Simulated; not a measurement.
# Mo2Br: a trial structure relaxed, part 2 of 3

Aim: relax a trial structure of Mo2Br and see where it ends.

DFT PBE, scalar-relativistic, plane waves, PAW. The steps go on from the part before.

## Step 3: Coarse relaxation

The input, input.yaml:

```yaml
crystal:
  lattice:
    - [0.0, 3.05274685, 3.05274685]
    - [3.05274685, 0.0, 3.05274685]
    - [3.05274685, 3.05274685, 0.0]
  atoms:
    - { symbol: Mo, position: [0.25, 0.25, 0.25], spin: 1.0 }
    - { symbol: Mo, position: [0.75, 0.75, 0.75], spin: -1.0 }
    - { symbol: Br, position: [0.0, 0.0, 0.0] }
basis:
  ecutwfc: 420
kpoints:
  mp_grid: { grid: [6, 6, 6] }
hamiltonian:
  xc: pbe
scf:
  occupations: { method: gaussian, width: 0.1 }
  lower_state_search: "off"
output:
  forces: true
  stress: true
  eigenvalues: true
  populations: true
magnetization:
  spin_polarized: true
relax:
  adjacent_minimum: "off"
  f_tol: 0.04
  max_steps: 70
  cell: { stress_tol: 0.4 }
```

The run is started by

```sh
> dft run input.yaml --threads 1 --pin off --max-ram 2560MiB --backend cpu --events-out ev --progress --plain --runs-dir out
```

What it wrote:

```text
Warning: RAYON_NUM_THREADS=1 ignored (pool sized by the plan → 1); use --threads N
Engine: dft, x86_64-unknown-linux-gnu
Pseudopotentials: kind: paw
Pseudopotential: Mo, paw, valence charge 14, recommended cutoff 420 eV (normal), Mo.paw
Pseudopotential: Br, paw, valence charge 7, recommended cutoff 420 eV (normal), Br.paw
Functional definition: PBE
  parameter kappa = 0.804
  parameter beta = 0.06672455060314922
  exchange = pbe_x(kappa = kappa, mu = beta*pi^2/3)
  correlation = pbe_c(beta = beta)
Crystal: 3 atoms, lattice volume = 56.899 Å³
Basis set: ecut = 420 eV, 1139 PW (Γ), exchange–correlation on 60×60×60 points (8 copies of the dense FFT grid, shifted against one another)
Bands: 23, of which v1, the nominal top of the filled ones, is band 18 counted from 1 (17 counted from 0)
Symmetry: 24 space group operations
Space group: F-43m (ITA 216), of the structure as read, at distance tolerance 3.8e-5 Å
Magnetic group: BNS 225.118 (UNI 1620), of the structure as read, at distance tolerance 3.8e-5 Å
k-points: 16 of 216 (time reversal used)
Non-local potential: Mo, projectors of the file, l = 0: 3, l = 1: 2, l = 2: 2, l = 3: 1
Non-local potential: Br, projectors of the file, l = 0: 2, l = 1: 2, l = 2: 2
PAW form: soft (Blöchl's): semilocal exchange-correlation on the pseudo side does not see the compensation charge
PAW one-centre angular grid: Mo, 590 points (default); XC on 64 Gauss nodes
PAW one-centre angular grid: Br, 110 points (default); XC on 64 Gauss nodes
Initial density: superposition of atomic densities (chi_scale 0.1, normalization cell, long waves kept (reshape's long-wave potential 0.00 eV rms))
Starting moments: Σ|m| = 2 μB on 2 of 3 sites
Starting magnetic order: antiferromagnet; an inversion exchanges its spin sublattices: spin-degenerate at every k-point
Initial wavefunctions: pseudopotential atomic-orbital guess
Functional: x = pbe(κ = 0.804, μ = 0.2195149727645171), c = pbe(β = 0.06672455060314922)
SCF iter   1: F=—  HF=-12690.811739 eV  |F-HF|=—  |Δ(HF+E_count)|=         —  Δρ=3.02e-2 (↑3.02e-2 ↓3.02e-2)  dr2=1.51e0  dr2_m=2.31e-1  M=-0.000 μB ∫|m|=1.414 μB  β_m=0.30  ethr=3.10e-3  ⟨swp⟩=5.9  Hψ=3229  notcnv=0
preconditioner: auto → Kerker (q_TF=auto, 2.516 Å⁻¹)  [metal: Δε(μ)=0.020 eV  Ē_g=6.533 eV  σ=0.100 eV  W_gap=0.11  n_scr=14 (ndim 8)  ℏωp=21.5 eV  f_vac=0.000  D(μ)=6.54/eV (n_scr^D=88)]
spin=Collinear: Kerker preconditioning applied to the charge; magnetization (m = ρ↑ − ρ↓) channel mixes plain (no charge-response kernel on spin).
SCF iter   2: F=—  HF=-12690.634871 eV  |F-HF|=—  |Δ(HF+E_count)|=   1.77e-1  Δρ=2.24e-2 (↑2.24e-2 ↓2.24e-2)  dr2=8.29e-1  dr2_m=1.28e-1  M=-0.000 μB ∫|m|=1.379 μB  β_m=0.30  ethr=3.10e-3  ⟨swp⟩=1.1  Hψ=994  notcnv=0
SCF iter   3: F=—  HF=-12690.383150 eV  |F-HF|=—  |Δ(HF+E_count)|=   2.52e-1  Δρ=1.18e-2 (↑1.18e-2 ↓1.18e-2)  dr2=1.80e-2  dr2_m=6.74e-2  M=-0.000 μB ∫|m|=1.360 μB  β_m=0.30  ethr=2.37e-3  ⟨swp⟩=2.1  Hψ=1186  notcnv=0  defer=2
SCF iter   4: F=—  HF=-12690.392084 eV  |F-HF|=—  |Δ(HF+E_count)|=   8.93e-3  Δρ=8.79e-3 (↑8.78e-3 ↓8.79e-3)  dr2=8.70e-3  dr2_m=3.77e-2  M=0.000 μB ∫|m|=1.338 μB  β_m=0.30  ethr=5.15e-5  ⟨swp⟩=1.7  Hψ=1041  notcnv=0  defer=14
SCF iter   5: F=—  HF=-12690.398022 eV  |F-HF|=—  |Δ(HF+E_count)|=   5.94e-3  Δρ=6.43e-3 (↑6.43e-3 ↓6.38e-3)  dr2=1.27e-3  dr2_m=2.12e-2  M=-0.000 μB ∫|m|=1.319 μB  β_m=0.30  ethr=2.48e-5  ⟨swp⟩=2.0  Hψ=1022  notcnv=0  defer=14
SCF iter   6: F=—  HF=-12690.401502 eV  |F-HF|=—  |Δ(HF+E_count)|=   3.48e-3  Δρ=5.01e-3 (↑4.82e-3 ↓5.01e-3)  dr2=3.07e-4  dr2_m=1.25e-2  M=0.001 μB ∫|m|=1.297 μB  β_m=0.30  ethr=3.63e-6  ⟨swp⟩=2.0  Hψ=1216  notcnv=0  defer=14
SCF iter   7: F=—  HF=-12690.403689 eV  |F-HF|=—  |Δ(HF+E_count)|=   2.19e-3  Δρ=3.86e-3 (↑3.86e-3 ↓3.73e-3)  dr2=1.45e-4  dr2_m=7.47e-3  M=-0.001 μB ∫|m|=1.279 μB  β_m=0.30  ethr=8.78e-7  ⟨swp⟩=2.5  Hψ=1255  notcnv=0  defer=14
SCF iter   8: F=—  HF=-12690.405014 eV  |F-HF|=—  |Δ(HF+E_count)|=   1.33e-3  Δρ=2.99e-3 (↑2.94e-3 ↓2.99e-3)  dr2=7.38e-5  dr2_m=4.56e-3  M=0.000 μB ∫|m|=1.261 μB  β_m=0.30  ethr=4.15e-7  ⟨swp⟩=2.0  Hψ=1164  notcnv=0  defer=14
Mixer restart at iter 8: flushing history
spin-set hold released at iteration 8 (site moments contracting): the magnetisation degrees of freedom join the quasi-Newton model from the next iteration; the mixer history was flushed
SCF iter   9: F=—  HF=-12690.405846 eV  |F-HF|=—  |Δ(HF+E_count)|=   8.32e-4  Δρ=2.38e-3 (↑2.38e-3 ↓2.34e-3)  dr2=4.56e-5  dr2_m=2.88e-3  M=-0.000 μB ∫|m|=1.245 μB  β_m=0.59  ethr=2.11e-7  ⟨swp⟩=2.0  Hψ=1158  notcnv=0  defer=16
SCF iter  10: F=—  HF=-12690.407598 eV  |F-HF|=—  |Δ(HF+E_count)|=   1.75e-3  Δρ=1.27e-3 (↑2.75e-4 ↓1.27e-3)  dr2=1.45e-3  dr2_m=3.01e-4  M=0.004 μB ∫|m|=1.165 μB  β_m=0.62  ethr=1.30e-7  ⟨swp⟩=2.4  Hψ=1325  notcnv=0  defer=16
SCF iter  11: F=—  HF=-12690.407699 eV  |F-HF|=—  |Δ(HF+E_count)|=   1.01e-4  Δρ=7.45e-4 (↑7.45e-4 ↓5.36e-4)  dr2=7.20e-5  dr2_m=2.12e-4  M=-0.001 μB ∫|m|=1.144 μB  β_m=0.81  ethr=1.30e-7  ⟨swp⟩=2.4  Hψ=1251  notcnv=0  defer=16
SCF iter  12: F=—  HF=-12690.408323 eV  |F-HF|=—  |Δ(HF+E_count)|=   6.24e-4  Δρ=6.58e-4 (↑6.04e-4 ↓6.58e-4)  dr2=5.39e-6  dr2_m=2.07e-4  M=0.000 μB ∫|m|=1.074 μB  β_m=0.27  ethr=1.30e-7  ⟨swp⟩=2.1  Hψ=1293  notcnv=0  defer=16
SCF iter  13: F=—  HF=-12690.408602 eV  |F-HF|=—  |Δ(HF+E_count)|=   2.79e-4  Δρ=5.76e-4 (↑5.76e-4 ↓5.73e-4)  dr2=7.36e-6  dr2_m=1.70e-4  M=0.000 μB ∫|m|=1.035 μB  β_m=0.95  ethr=1.54e-8  ⟨swp⟩=2.7  Hψ=1360  notcnv=0  defer=16
SCF iter  14: F=—  HF=-12690.409559 eV  |F-HF|=—  |Δ(HF+E_count)|=   9.57e-4  Δρ=5.99e-4 (↑5.96e-4 ↓5.99e-4)  dr2=2.97e-6  dr2_m=1.85e-4  M=0.000 μB ∫|m|=0.924 μB  β_m=0.05  ethr=1.54e-8  ⟨swp⟩=3.1  Hψ=1789  notcnv=0  defer=16
SCF iter  15: F=—  HF=-12690.409980 eV  |F-HF|=—  |Δ(HF+E_count)|=   4.21e-4  Δρ=5.26e-4 (↑4.96e-4 ↓5.26e-4)  dr2=7.94e-6  dr2_m=1.34e-4  M=-0.000 μB ∫|m|=0.868 μB  β_m=0.08  ethr=8.48e-9  ⟨swp⟩=3.1  Hψ=1555  notcnv=0  defer=16
SCF iter  16: F=—  HF=-12690.410707 eV  |F-HF|=—  |Δ(HF+E_count)|=   7.27e-4  Δρ=7.19e-4 (↑4.55e-4 ↓7.19e-4)  dr2=5.30e-5  dr2_m=1.61e-4  M=-0.005 μB ∫|m|=0.761 μB  β_m=0.09  ethr=8.48e-9  ⟨swp⟩=4.1  Hψ=2046  notcnv=0  defer=16
SCF iter  17: F=—  HF=-12690.411351 eV  |F-HF|=—  |Δ(HF+E_count)|=   6.44e-4  Δρ=4.51e-4 (↑4.16e-4 ↓4.51e-4)  dr2=8.44e-6  dr2_m=9.62e-5  M=-0.000 μB ∫|m|=0.672 μB  β_m=0.32  ethr=8.48e-9  ⟨swp⟩=3.1  Hψ=1849  notcnv=0  defer=16
SCF iter  18: F=—  HF=-12690.413220 eV  |F-HF|=—  |Δ(HF+E_count)|=   1.87e-3  Δρ=2.01e-4 (↑2.01e-4 ↓1.84e-4)  dr2=1.02e-5  dr2_m=1.61e-5  M=0.003 μB ∫|m|=0.271 μB  β_m=0.72  ethr=8.48e-9  ⟨swp⟩=4.6  Hψ=2210  notcnv=0  defer=16
SCF iter  19: F=—  HF=-12690.413583 eV  |F-HF|=—  |Δ(HF+E_count)|=   3.63e-4  Δρ=1.04e-4 (↑9.99e-5 ↓1.04e-4)  dr2=1.06e-5  dr2_m=5.10e-7  M=0.004 μB ∫|m|=0.037 μB  β_m=0.86  ethr=8.48e-9  ⟨swp⟩=4.0  Hψ=2116  notcnv=0  defer=16
SCF iter  20: F=—  HF=-12690.413588 eV  |F-HF|=—  |Δ(HF+E_count)|=   5.28e-6  Δρ=8.59e-5 (↑8.59e-5 ↓5.50e-5)  dr2=2.53e-5  dr2_m=1.68e-7  M=0.004 μB ∫|m|=0.026 μB  β_m=0.75  ethr=8.48e-9  ⟨swp⟩=2.0  Hψ=1303  notcnv=0  defer=16
SCF iter  21: F=—  HF=-12690.413590 eV  |F-HF|=—  |Δ(HF+E_count)|=   1.62e-6  Δρ=6.05e-5 (↑4.30e-5 ↓6.05e-5)  dr2=1.02e-5  dr2_m=8.15e-8  M=0.004 μB ∫|m|=0.014 μB  β_m=0.63  ethr=8.48e-9  ⟨swp⟩=2.3  Hψ=1324  notcnv=0  defer=16
SCF iter  22: F=—  HF=-12690.413590 eV  |F-HF|=—  |Δ(HF+E_count)|=   2.84e-7  Δρ=1.97e-5 (↑1.43e-5 ↓1.97e-5)  dr2=1.39e-6  dr2_m=9.11e-9  M=0.004 μB ∫|m|=0.004 μB  β_m=0.77  ethr=8.48e-9  ⟨swp⟩=2.5  Hψ=1317  notcnv=0  defer=16
iter 23 did not close the SCF: its close was put off for a magnetic moment that had not settled (scf_convergence_deferred on its scf_iter line)
SCF iter  23: F=-12690.413590 eV  HF=-12690.413590 eV  |F-HF|=6.76e-8  |Δ(HF+E_count)|=   1.61e-9  Δρ=5.29e-6 (↑5.29e-6 ↓4.70e-6)  dr2=8.12e-8  dr2_m=3.62e-9  M=0.003 μB ∫|m|=0.004 μB  β_m=0.88  ethr=2.86e-10  ⟨swp⟩=5.8  Hψ=2933  notcnv=0
iter 24 did not close the SCF: its close was put off for a magnetic moment that had not settled (scf_convergence_deferred on its scf_iter line)
SCF iter  24: F=-12690.413590 eV  HF=-12690.413590 eV  |F-HF|=1.52e-9  |Δ(HF+E_count)|=  7.55e-10  Δρ=2.66e-6 (↑2.66e-6 ↓2.51e-6)  dr2=1.11e-9  dr2_m=3.30e-9  M=0.003 μB ∫|m|=0.003 μB  β_m=0.94  ethr=2.32e-10  ⟨swp⟩=2.6  Hψ=2265  notcnv=0
iter 25 did not close the SCF: its close was put off for a magnetic moment that had not settled (scf_convergence_deferred on its scf_iter line)
SCF iter  25: F=-12690.413590 eV  HF=-12690.413590 eV  |F-HF|=1.88e-9  |Δ(HF+E_count)|=   9.68e-9  Δρ=2.50e-6 (↑2.15e-6 ↓2.50e-6)  dr2=1.59e-10  dr2_m=2.73e-9  M=0.003 μB ∫|m|=0.003 μB  β_m=0.97  ethr=3.16e-12  ⟨swp⟩=1.0  Hψ=2920  notcnv=0
iter 26 did not close the SCF: its close was put off for a magnetic moment that had not settled (scf_convergence_deferred on its scf_iter line)
SCF iter  26: F=-12690.413590 eV  HF=-12690.413590 eV  |F-HF|=9.60e-10  |Δ(HF+E_count)|=   2.01e-8  Δρ=1.88e-6 (↑1.88e-6 ↓1.60e-6)  dr2=2.82e-10  dr2_m=1.48e-9  M=0.002 μB ∫|m|=0.002 μB  β_m=0.99  ethr=1.00e-12  ⟨swp⟩=1.0  Hψ=2761  notcnv=0
SCF iter  27: F=-12690.413590 eV  HF=-12690.413590 eV  |F-HF|=1.46e-11  |Δ(HF+E_count)|=   2.33e-8  Δρ=3.55e-7 (↑3.20e-7 ↓3.55e-7)  dr2=3.11e-10  dr2_m=2.15e-11  M=0.000 μB ∫|m|=0.000 μB  ethr=1.00e-12  ⟨swp⟩=1.0  Hψ=2934  notcnv=0
WARN: the starting moments were not kept: the SCF closed with an absolute magnetisation of 2.5e-4 μB, where they sum to 2 μB in size (2 sites). That is at most 0.1 of that sum. Measured as dr2_m measures the in/out step, that magnetisation stands 9.2e-9 eV from none, at or under the dr2_threshold of 1.0e-7 eV: it is no larger than a step whose dr2_m would equal this threshold. The system may hold no moment; this SCF shows only that its start led to no more than that. To try another start: raise the starting moments (crystal.atoms[].spin, magnetization.per_species, magnetization.initial_magnetization, or on a non-collinear deck that types none of these the spinor_matrix: blocks that start its atoms; where the total moment is fixed, keep their sum and leave initial_magnetization as it is; typed ones take the place of any that the run laid by itself, positive ones on a crystal's lanthanoids without a Hubbard term where scf.initial_density.shell_occupations: [] is typed) or, if the notice of its spin-set hold's release reads "site moments contracting" or "site moments show no strong build", lengthen the hold (scf.mixing.spin_hold: { on: { confirm: 4 } }). Each may lead to a state that holds a moment. A second SCF, from the converged charge density, with the starting moments and any scf.initial_density.shell_occupations laid on it anew, would have followed, and was not run: the deck does not ask for one (magnetization.retry_lost_moments is false, the default). To let it run, set magnetization.retry_lost_moments: true and run the deck again, where that key's refused combinations let it; where memory then withholds it, that run's warning says so.
SCF 1 converged in 27 iterations: F = -12690.413590 eV  dr2 = 3.11e-10
relax step   1: F+E_penalty+E_count = -12690.41359034 eV  Δ(F+E_penalty+E_count) = +0.000e0 eV  max|allowed force component| = 3.007e-17 eV/Å  Δτ_max = 0.0000 Å  P = -9.149 GPa  Ω = 56.899 Å³  (27 SCF iters, dr2 threshold 1.00e-7 eV, accepted)
[... 21 lines left out ...]
relax step   2: F+E_penalty+E_count = -12690.43474070 eV  Δ(F+E_penalty+E_count) = -2.115e-2 eV  max|allowed force component| = 4.009e-17 eV/Å  Δτ_max = 0.0000 Å  P = +10.448 GPa  Ω = 49.781 Å³  energy of the carried Pulay correction = +1.180e-3 eV  (10 SCF iters, dr2 threshold 3.00e-7 eV, accepted)
[... 18 lines left out ...]
relax step   3: F+E_penalty+E_count = -12690.53175141 eV  Δ(F+E_penalty+E_count) = -9.701e-2 eV  max|allowed force component| = 1.850e-17 eV/Å  Δτ_max = 0.0000 Å  P = -0.921 GPa  Ω = 53.338 Å³  energy of the carried Pulay correction = +5.713e-4 eV  (10 SCF iters, dr2 threshold 3.00e-7 eV, accepted)
[... 17 lines left out ...]
relax step   4: F+E_penalty+E_count = -12690.53276085 eV  Δ(F+E_penalty+E_count) = -1.009e-3 eV  max|allowed force component| = 1.581e-17 eV/Å  Δτ_max = 0.0000 Å  P = -0.078 GPa  Ω = 53.031 Å³  energy of the carried Pulay correction = +6.223e-4 eV  (8 SCF iters, dr2 threshold 3.00e-7 eV, accepted)
[... 11 lines left out ...]
relax step   5: F+E_penalty+E_count = -12690.53206581 eV  Δ(F+E_penalty+E_count) = +6.950e-4 eV  max|allowed force component| = 1.927e-17 eV/Å  Δτ_max = 0.0000 Å  P = -0.073 GPa  Ω = 53.031 Å³  stress off target by 7.25e-2 GPa  SCF on the basis re-selected at this cell (its energy is not comparable with the rows above)  (5 SCF iters)
basis re-selected at this cell: Δ(F+E_penalty+E_count) = +6.950e-4 eV, ΔP = +0.005 GPa vs the last step (what re-selecting the basis moved, of the pressure what is left beyond the Pulay correction that the steps carried, after the strain that the cell walked since its last selection, with what the two solves' SCF thresholds leave and, on support functions, any second-order correction that the steps lacked; it is no measure of the basis error at this ecutwfc). This SCF's stress stands 7.25e-2 GPa from its target on what of the cell is left free (relax.cell.stress_tol is 4.00e-1 GPa) and its largest allowed force component is 1.93e-17 eV/Å (relax.f_tol is 4.00e-2 eV/Å): within both
SCF converged after 5 iterations
Magnetization: 0.0000 μB (17.5000 up, 17.5000 down)
Absolute magnetization: 0.0000 μB (∫|ρ↑−ρ↓|, with the PAW one-centre terms)
Spin contamination: 0.0000 ħ² per cell (⟨S²⟩ above its minimum at these occupations)
Per-site moments (μB) at R_I (Å): [(1.4934633999560924e-5, 1.0652591996428808), (-9.572347911758945e-6, 1.0652591996428804), (9.908927252783646e-8, 1.0652591996428804)]
Free energy (F): -12690.532066 eV
Harris-Foulkes:  -12690.532066 eV  (|F-HF|=1.37e-9)
Internal energy: -12690.503881 eV  (E = F + TS)
E sigma→0 (E₀):  -12690.517973 eV
Entropy (-TS):   -0.028185 eV (-9.395 meV/atom)
Fermi energy:    16.622116 eV
--- Per-component energies (eV) ---
  E_band       = -186.977366
  E_kinetic    = 1022.532972
  E_local      = -2204.171395  (includes V_loc(G=0)·N_el)
  E_nonlocal   = 361.146795
  E_hartree    = 748.445080
  E_xc         = -630.435555
  E_vxc        = -560.911530  (∫ρ·V_xc dr)
  E_paw        = -8651.883747  (= ΣΔE_a)
  E_vpaw       = -302.464357  (= ΣTr[D̂ρ^β])
  E_aug_tail   = 0.000111  (compensation charges beyond the density's cutoff)
  E_ewald      = -3336.138142
  E_smearing   = -0.028185  (= −TS)
  E_closure    = 0.000000  (closes the sum)
  Σ components = -12690.532066   (vs F -12690.532066, Δ=0.00e0)
--- Forces (eV/Å), atoms counted from 1 ---
  atom   1  Mo     0.00000000    -0.00000000     0.00000000
  atom   2  Mo    -0.00000000     0.00000000    -0.00000000
  atom   3  Br     0.00000000    -0.00000000     0.00000000
  max |Σ_I F_I| component: 4.63e-18 eV/Å
--- Stress (GPa, compression-positive) ---
       -0.072533       0.000000       0.000000
        0.000000      -0.072533       0.000000
        0.000000       0.000000      -0.072533
  P = ⅓ Tr σ = -0.0725 GPa (-0.725 kbar)
--- Band table (eV; the first three rows and the last of 32) ---
  k-point 0 ↑: bands = ["-44.3636", "-44.2378", "-18.6333", "-18.6333", "-18.6333", "-18.2923", "-18.2923", "-18.2923", "-2.6150", "8.3329", "8.3329", "8.3329", "12.9259", "12.9259", "14.3315", "17.7845", "17.7845", "17.7845", "18.5573", "18.5573", "18.5573", "19.7993", "19.7993"]
  k-point 1 ↑: bands = ["-44.3549", "-44.2460", "-18.6184", "-18.6125", "-18.6125", "-18.3261", "-18.3171", "-18.3171", "-2.5266", "8.2516", "8.4582", "8.4582", "13.1851", "13.1851", "15.1560", "16.5242", "17.0859", "17.0859", "18.6202", "18.6202", "19.0129", "19.0129", "19.0469"]
  k-point 2 ↑: bands = ["-44.3314", "-44.2685", "-18.5748", "-18.5543", "-18.5543", "-18.4074", "-18.3834", "-18.3834", "-2.3516", "8.2433", "8.7317", "8.7317", "13.9338", "13.9338", "15.2106", "16.1154", "16.1154", "17.0147", "17.0147", "17.1966", "17.2739", "19.4784", "19.4784"]
  k-point 15 ↓: bands = ["-44.3098", "-44.2888", "-18.7733", "-18.7196", "-18.5902", "-18.3619", "-18.2349", "-18.2140", "-2.1718", "8.1026", "8.9286", "9.3715", "13.3202", "13.9325", "14.0979", "15.7689", "16.3001", "16.3642", "16.4087", "17.6785", "18.5443", "19.1764", "21.2025"]
--- Relaxed structure (4 steps of the walk, 4 accepted, 1 SCFs on fresh bases) ---
  F+E_penalty+E_count = -12690.53206581 eV   max|allowed force component| = 1.927e-17 eV/Å   (the final SCF, on the basis selected at the relaxed cell)
  cell:  # Å, volume = 53.0313 Å³
    - [-8.764039896580417e-33, 2.9819524153723274, 2.9819524153723274]
    - [2.9819524153723274, -3.60497571327363e-33, 2.9819524153723274]
    - [2.9819524153723274, 2.9819524153723274, -5.84693940774769e-33]
  atoms:
    - { symbol: Mo, position: [0.25, 0.25, 0.25] }
    - { symbol: Mo, position: [0.7500000000000001, 0.7500000000000001, 0.7500000000000001] }
    - { symbol: Br, position: [-6.716408505663036e-33, 5.9876605127681924e-33, 5.257865153422299e-33] }
--- Löwdin populations: 3 sites ---
  site symbol       q [e]    m [muB]
     0     Mo     14.1674     0.0000
     1     Mo     14.1674    -0.0000
     2     Br      6.3243     0.0000
  spilling = 0.009741 (of n_electrons = 35.000000)
```

It took 70 s on 1 thread of Intel Xeon at 2.50GHz (Skylake/Cascade Lake), shared host; peak memory 0.38 GiB.

The steps of the relaxation:

| step | E - E(step 1) (eV/cell) | largest force component (eV/Å) | pressure (GPa) | volume (Å³) |
| --- | --- | --- | --- | --- |
| 1 | 0.0000 | 0.0000 | -9.15 | 56.90 |
| 2 | -0.0212 | 0.0000 | 10.45 | 49.78 |
| 3 | -0.1182 | 0.0000 | -0.92 | 53.34 |
| 4 | -0.1192 | 0.0000 | -0.08 | 53.03 |
| 5 | -0.1185 | 0.0000 | -0.07 | 53.03 |

Step 1 is the start. Step 5 repeats the geometry before it on a plane-wave basis chosen anew for that cell, so its energy need not be comparable with the rows above.

Lengths and angles in the start's conventional setting:

|  | before | after | change |
| --- | --- | --- | --- |
| a (Å) | 6.105 | 5.964 | -2.3 % |
| b (Å) | 6.105 | 5.964 | -2.3 % |
| c (Å) | 6.105 | 5.964 | -2.3 % |
| volume (Å³/atom) | 18.97 | 17.68 | -6.8 % |
| shortest distance (Å) | 2.644 | 2.582 | -2.3 % |
| space group (0.01 Å) | Fm-3m | Fm-3m | same |

Per atom:

| atom | Löwdin electrons |
| --- | --- |
| Mo1 | 14.17 |
| Mo2 | 14.17 |
| Br3 | 6.32 |

The Löwdin counts miss 0.34 of the 35 electrons, which the atomic orbitals do not span, so they are no charges.

(Part 2 of 3 ends here.)
